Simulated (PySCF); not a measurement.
# SbH3O (SMILES [OH][SbH2]), step by step

Aim: a single-point energy (NEVPT2(6,5)/ma-def2-TZVP), then the vertical excitations (TD-B3LYP5/DZVP) of SbH3O. 

The calculation is run with PySCF 2.14.0.

2 further runs of the same task are left out: 2 for a known fault of the program.

## 1. The structure to begin with

SbH3O has 5 atoms, charge 0, and is taken as a singlet. SMILES: `[OH][SbH2]`. The shape was relaxed beforehand at HF/LANL2DZ. This is one conformer, not always the lowest.

Bond lengths: O1–Sb2 1.976 Å, O1–H3 0.953 Å, Sb2–H4 1.699 Å, Sb2–H5 1.699 Å. Angles: O1–Sb2–H4 93.3°, O1–Sb2–H5 93.4°, Sb2–O1–H3 122.0°, H4–Sb2–H5 92.8°.

## 2. A single-point energy at NEVPT2(6,5)/ma-def2-TZVP (density fitting with def2-universal-jkfit, core potential) (run 3)

Contents of calc.py:

```python
from pyscf import gto, scf, mcscf, mrpt

mol = gto.M(
    atom='''
O      0.362406    -0.855601     0.716367
Sb     0.002932     0.269242    -0.867808
H      0.862794    -1.664808     0.658317
H     -1.636457     0.474339    -0.470694
H      0.458326     1.703228    -0.077581
''',
    verbose=4,
    max_memory=1860,
    charge=0,
    ecp={'Sb': 'def2-svp'},
    basis='ma-def2-tzvp',
    spin=0,
)

mf = scf.RHF(mol)
mf = mf.density_fit(auxbasis='def2-universal-jkfit')
mf.kernel()

cas = mcscf.CASSCF(mf, 5, 6)
cas.fix_spin_(ss=0.0)
cas.natorb = True
cas.kernel()
e_pt2 = mrpt.NEVPT(cas).kernel()
e_tot = cas.e_tot + e_pt2
print('E = %.10f Eh' % e_tot)
dip = mf.dip_moment()
pop, q = mf.mulliken_pop()
```

Launch:

```sh
$ OMP_NUM_THREADS=1 python calc.py
```

Output:

```text
PySCF version 2.14.0

[INPUT] num. atoms = 5
[INPUT] num. electrons = 34
[INPUT] charge = 0
[INPUT] spin (= nelec alpha-beta = 2S) = 0
[INPUT] symmetry False subgroup None
[INPUT] Mole.unit = angstrom
[INPUT] Symbol           X                Y                Z      unit          X                Y                Z       unit  Magmom
[INPUT]  1 O      0.362406000000  -0.855601000000   0.716367000000 AA    0.684848085899  -1.616851561904   1.353737434676 Bohr   0.0
[INPUT]  2 Sb     0.002932000000   0.269242000000  -0.867808000000 AA    0.005540676997   0.508793641230  -1.639919448707 Bohr   0.0
[INPUT]  3 H      0.862794000000  -1.664808000000   0.658317000000 AA    1.630444361918  -3.146031169985   1.244038833145 Bohr   0.0
[INPUT]  4 H     -1.636457000000   0.474339000000  -0.470694000000 AA   -3.092455544627   0.896370800200  -0.889482748476 Bohr   0.0
[INPUT]  5 H      0.458326000000   1.703228000000  -0.077581000000 AA    0.866110615767   3.218634447691  -0.146606842470 Bohr   0.0

nuclear repulsion = 76.3881193500309
number of shells = 43
number of NR pGTOs = 169
number of NR cGTOs = 107
basis = ma-def2-tzvp
ecp = {'Sb': 'def2-svp'}

******** <class 'pyscf.df.df_jk.DFRHF'> ********
method = DFRHF
initial guess = minao
damping factor = 0
level_shift factor = 0
DIIS = <class 'pyscf.scf.diis.CDIIS'>
diis_start_cycle = 1
diis_space = 8
diis_damp = 0
SCF conv_tol = 1e-09
SCF conv_tol_grad = None
SCF max_cycles = 50
direct_scf = False
Set gradient conv threshold to 3.16228e-05
Initial guess from minao.
******** <class 'pyscf.df.df.DF'> ********
auxbasis = def2-universal-jkfit
init E= -276.565274812204
[... 24 lines left out ...]
converged SCF energy = -315.891359976629
[... 23 lines left out ...]
sorting_mo_energy = False
[... 71 lines left out ...]
1-step CASSCF converged in  28 macro (412 JK  88 micro) steps
[... 2 lines left out ...]
Natural orbital (expansion on meta-Lowdin AOs) in CAS space
[... 13 lines left out ...]
CASSCF energy = -315.944650329759
[... 6 lines left out ...]
Natural orbital (expansion on meta-Lowdin AOs) in CAS space
[... 22 lines left out ...]
Nevpt2 Energy = -0.592405598304697
[... 1 line left out ...]
Dipole moment(X, Y, Z, Debye):  0.50089, -0.24590, -1.76158
[... 74 lines left out ...]
pop of  1 Sb 6dxz         0.01807
pop of  1 Sb 6dx2-y2      0.06574
pop of  1 Sb 4f-3         0.00264
pop of  1 Sb 4f-2         0.00928
pop of  1 Sb 4f-1         0.00751
pop of  1 Sb 4f+0         0.00951
pop of  1 Sb 4f+1         0.00693
pop of  1 Sb 4f+2         0.01262
pop of  1 Sb 4f+3         0.00623
pop of  1 Sb 5f-3         0.00021
pop of  1 Sb 5f-2         0.00061
pop of  1 Sb 5f-1         0.00093
pop of  1 Sb 5f+0         0.00055
pop of  1 Sb 5f+1         0.00047
pop of  1 Sb 5f+2         0.00105
pop of  1 Sb 5f+3         0.00058
pop of  2 H 1s            0.24857
pop of  2 H 2s            0.32615
pop of  2 H 3s            0.03529
pop of  2 H 2px           0.01745
pop of  2 H 2py           0.01972
pop of  2 H 2pz           0.01334
pop of  3 H 1s            0.22230
pop of  3 H 2s            0.57783
pop of  3 H 3s            0.24074
pop of  3 H 2px           0.00858
pop of  3 H 2py           0.00073
pop of  3 H 2pz           0.00152
pop of  4 H 1s            0.22231
pop of  4 H 2s            0.57786
pop of  4 H 3s            0.24118
pop of  4 H 2px           0.00135
pop of  4 H 2py           0.00652
pop of  4 H 2pz           0.00295
 ** Mulliken atomic charges  **
charge of    0O =     -0.76636
charge of    1Sb =      0.53075
charge of    2H =      0.33947
charge of    3H =     -0.05170
charge of    4H =     -0.05217
```

Run time: 3 min. Hardware: 1 thread of Intel Xeon at 2.50GHz (Skylake/Cascade Lake), shared host; peak memory 0.24 GiB.

## 3. The excited states at TD-B3LYP5/DZVP (spin of roots singlet) (run 4)

Contents of calc.py:

```python
from pyscf import gto, dft, tdscf

mol = gto.M(
    atom='''
O        0.362406      -0.855601       0.716367
Sb       0.002932       0.269242      -0.867808
H        0.862794      -1.664808       0.658317
H       -1.636457       0.474339      -0.470694
H        0.458326       1.703228      -0.077581
''',
    verbose=4,
    basis='dzvp',
    max_memory=1860,
    charge=0,
    spin=0,
)

myscf = dft.RKS(mol)
myscf.xc = 'b3lyp5'
myscf.kernel()

e_final = myscf.e_tot
print('E(%s) = %.9f' % ('B3LYP5', e_final))

td = tdscf.TDDFT(myscf)
td.nstates = 5
td.kernel()
td.analyze()
roots = td.e * 27.211386
osc = td.oscillator_strength()
print('state   eV      nm      f')
for i, (w, f) in enumerate(zip(roots, osc), 1):
    print('%3d %9.4f %8.1f %9.5f' % (i, w, 1239.842 / w, f))
```

Launch:

```sh
$ OMP_NUM_THREADS=1 python calc.py
```

Output:

```text
PySCF version 2.14.0

[INPUT] num. atoms = 5
[INPUT] num. electrons = 62
[INPUT] charge = 0
[INPUT] spin (= nelec alpha-beta = 2S) = 0
[INPUT] symmetry False subgroup None
[INPUT] Mole.unit = angstrom
[INPUT] Symbol           X                Y                Z      unit          X                Y                Z       unit  Magmom
[INPUT]  1 O      0.362406000000  -0.855601000000   0.716367000000 AA    0.684848085899  -1.616851561904   1.353737434676 Bohr   0.0
[INPUT]  2 Sb     0.002932000000   0.269242000000  -0.867808000000 AA    0.005540676997   0.508793641230  -1.639919448707 Bohr   0.0
[INPUT]  3 H      0.862794000000  -1.664808000000   0.658317000000 AA    1.630444361918  -3.146031169985   1.244038833145 Bohr   0.0
[INPUT]  4 H     -1.636457000000   0.474339000000  -0.470694000000 AA   -3.092455544627   0.896370800200  -0.889482748476 Bohr   0.0
[INPUT]  5 H      0.458326000000   1.703228000000  -0.077581000000 AA    0.866110615767   3.218634447691  -0.146606842470 Bohr   0.0

nuclear repulsion = 159.496230264804
number of shells = 26
number of NR pGTOs = 149
number of NR cGTOs = 56
basis = dzvp
ecp = {}

******** <class 'pyscf.dft.rks.RKS'> ********
method = RKS
initial guess = minao
damping factor = 0
level_shift factor = 0
DIIS = <class 'pyscf.scf.diis.CDIIS'>
diis_start_cycle = 1
diis_space = 8
diis_damp = 0
SCF conv_tol = 1e-09
SCF conv_tol_grad = None
SCF max_cycles = 50
direct_scf = True
direct_scf_tol = 1e-13
XC library pyscf.dft.libxc version 7.0.0
    S. Lehtola, C. Steigemann, M. J.T. Oliveira, and M. A.L. Marques.,  SoftwareX 7, 1–5 (2018)
XC functionals = b3lyp5
    P. A. M. Dirac.,  Math. Proc. Cambridge Philos. Soc. 26, 376 (1930)
    F. Bloch.,  Z. Phys. 57, 545 (1929)
    A. D. Becke.,  Phys. Rev. A 38, 3098 (1988)
    C. Lee, W. Yang, and R. G. Parr.,  Phys. Rev. B 37, 785 (1988)
    B. Miehlich, A. Savin, H. Stoll, and H. Preuss.,  Chem. Phys. Lett. 157, 200 (1989)
    S. H. Vosko, L. Wilk, and M. Nusair.,  Can. J. Phys. 58, 1200 (1980)
radial grids:
    Treutler-Ahlrichs [JCP 102, 346 (1995); DOI:10.1063/1.469408] (M4) radial grids

becke partition: Becke, JCP 88, 2547 (1988); DOI:10.1063/1.454033
pruning grids: <function nwchem_prune>
grids dens level: 3
symmetrized grids: False
atomic radii adjust function: <function treutler_atomic_radii_adjust>
small_rho_cutoff = 0
Set gradient conv threshold to 3.16228e-05
[... 1 set-up line as earlier in the session ...]
tot grids = 65464
init E= -6381.23153044909
  HOMO = -0.281409213021636  LUMO = -0.106151102245923  gap/eV = 4.76902
cycle= 1 E= -6391.97082816056  delta_E= -10.7  |g|= 0.727  |ddm|= 2.43
  HOMO = -0.106931840655906  LUMO = -0.00881068430093679  gap/eV = 2.67001
cycle= 2 E= -6391.36783677451  delta_E= 0.603  |g|= 1.78  |ddm|=  2.1
  HOMO = -0.243622559113433  LUMO = -0.046664310049545  gap/eV = 5.35951
cycle= 3 E= -6392.080830179  delta_E= -0.713  |g|= 0.0623  |ddm|= 1.67
  HOMO = -0.255314473666277  LUMO = -0.0510627710064799  gap/eV = 5.55797
cycle= 4 E= -6392.08212657901  delta_E= -0.0013  |g|= 0.0308  |ddm|=  0.2
  HOMO = -0.25157902210194  LUMO = -0.0475095387348206  gap/eV = 5.55301
cycle= 5 E= -6392.08246712717  delta_E= -0.000341  |g|= 0.00328  |ddm|= 0.0625
  HOMO = -0.251669582110999  LUMO = -0.0477279292223898  gap/eV = 5.54954
cycle= 6 E= -6392.08247019609  delta_E= -3.07e-06  |g|= 0.000433  |ddm|= 0.00506
  HOMO = -0.251676227505461  LUMO = -0.0477258034084502  gap/eV = 5.54977
cycle= 7 E= -6392.08247024719  delta_E= -5.11e-08  |g|= 3.67e-05  |ddm|= 0.000619
  HOMO = -0.251684796347538  LUMO = -0.0477310280356678  gap/eV = 5.54986
cycle= 8 E= -6392.08247024759  delta_E= -3.97e-10  |g|= 6.71e-06  |ddm|= 9.35e-05
  HOMO = -0.25168258581456  LUMO = -0.0477297177665132  gap/eV = 5.54984
Extra cycle  E= -6392.08247024761  delta_E= -2.55e-11  |g|= 4.74e-06  |ddm|= 2.48e-05
converged SCF energy = -6392.08247024761
E(B3LYP5) = -6392.082470248

******** <class 'pyscf.tdscf.rks.TDDFT'> for <class 'pyscf.dft.rks.RKS'> ********
nstates = 5 singlet
deg_eia_thresh = 1.000e-03
wfnsym = None
conv_tol = 1e-05
eigh lindep = 1e-12
eigh level_shift = 0
eigh max_cycle = 100

Excitation energies (eV)
[4.81337714 5.40739023 6.5183605  7.28316016 7.6780789 ]

** Singlet excitation energies and oscillator strengths **
      31 -> 32       -0.70067
      30 -> 32       -0.70549
      28 -> 32       -0.12096
      31 -> 33       -0.68162
      28 -> 33       -0.10562
      29 -> 32        0.39415
      30 -> 33        0.55922
      31 -> 34       -0.12686
      28 -> 32       -0.62159
      29 -> 32        0.22787
      29 -> 33        0.12207
      30 -> 33       -0.14657
      31 -> 34        0.10140

** Transition electric dipole moments (AU) **
state          X           Y           Z        Dip. S.      Osc.
  1         0.2534     -0.5770      0.4809      0.6284      0.0741
  2         0.1287      0.0940      0.0156      0.0256      0.0034
  3         0.7125      0.4211      0.1335      0.7028      0.1122
  4         0.1205     -0.1098     -0.2675      0.0981      0.0175
  5        -0.3092     -0.0930     -0.3334      0.2155      0.0405

** Transition velocity dipole moments (imaginary part, AU) **
state          X           Y           Z        Dip. S.      Osc.
  1         0.0428     -0.1070      0.1143      0.0264      0.0993
  2         0.0451      0.0305      0.0063      0.0030      0.0101
  3         0.1647      0.0974      0.0307      0.0376      0.1046
  4         0.0319     -0.0256     -0.0816      0.0083      0.0207
  5        -0.0868     -0.0271     -0.1014      0.0186      0.0439

** Transition magnetic dipole moments (imaginary part, AU) **
state          X           Y           Z
  1         1.0458      0.6085      0.1854
  2         0.3159     -0.3639     -0.6689
  3        -0.4166      0.7910     -0.2914
  4         0.3415      0.1980      0.0544
  5         0.3431     -0.5617     -0.5832
state   eV      nm      f
  1    4.8134    257.6   0.07410
  2    5.4074    229.3   0.00340
  3    6.5184    190.2   0.11223
  4    7.2832    170.2   0.01751
  5    7.6781    161.5   0.04053
```

Wall time 59 s (1 thread of Intel Xeon at 2.50GHz (Skylake/Cascade Lake), shared host); peak memory 0.4 GiB.

The roots found:

| excited state | energy (eV) | strength |
| --- | --- | --- |
| 1 | 4.813 | 0.0741 |
| 2 | 5.407 | 0.0034 |
| 3 | 6.518 | 0.1122 |
| 4 | 7.283 | 0.0175 |
| 5 | 7.678 | 0.0405 |

## 4. Results

```
                                                              quantity           value
                         run 3, NEVPT2(6,5)/ma-def2-TZVP: total energy   -316.53706 Eh
 run 3, NEVPT2(6,5)/ma-def2-TZVP: dipole moment (Hartree–Fock density)          1.85 D
  run 3, NEVPT2(6,5)/ma-def2-TZVP: HOMO energy (Hartree–Fock orbitals)        -9.77 eV
  run 3, NEVPT2(6,5)/ma-def2-TZVP: LUMO energy (Hartree–Fock orbitals)         0.79 eV
run 3, NEVPT2(6,5)/ma-def2-TZVP: HOMO–LUMO gap (Hartree–Fock orbitals)        10.55 eV
              run 4, TD-B3LYP5/DZVP: ground-state or mean-field energy  -6392.08247 Eh
       run 4, TD-B3LYP5/DZVP: dipole moment (B3LYP5 Kohn–Sham density)          1.47 D
        run 4, TD-B3LYP5/DZVP: HOMO energy (B3LYP5 Kohn–Sham orbitals)        -6.85 eV
        run 4, TD-B3LYP5/DZVP: LUMO energy (B3LYP5 Kohn–Sham orbitals)        -1.30 eV
      run 4, TD-B3LYP5/DZVP: HOMO–LUMO gap (B3LYP5 Kohn–Sham orbitals)         5.55 eV
               run 4, TD-B3LYP5/DZVP: lowest singlet excitation energy         4.81 eV
```

In words: Mulliken charges (run 3, NEVPT2(6,5)/ma-def2-TZVP) of the mean-field density run from -0.77 on O1 to +0.53 on Sb2; they depend strongly on the basis. The brightest of the 5 transitions from the ground state lies at 6.52 eV (190 nm, f = 0.112); the lowest, at 4.81 eV, has f = 0.074. Roots above 6.8 eV lie over the negative of the HOMO energy, where those of Rydberg kind are poorly described; valence roots are less touched. Mulliken charges (run 4, TD-B3LYP5/DZVP) of the mean-field density run from -0.79 on O1 to +0.43 on H3.
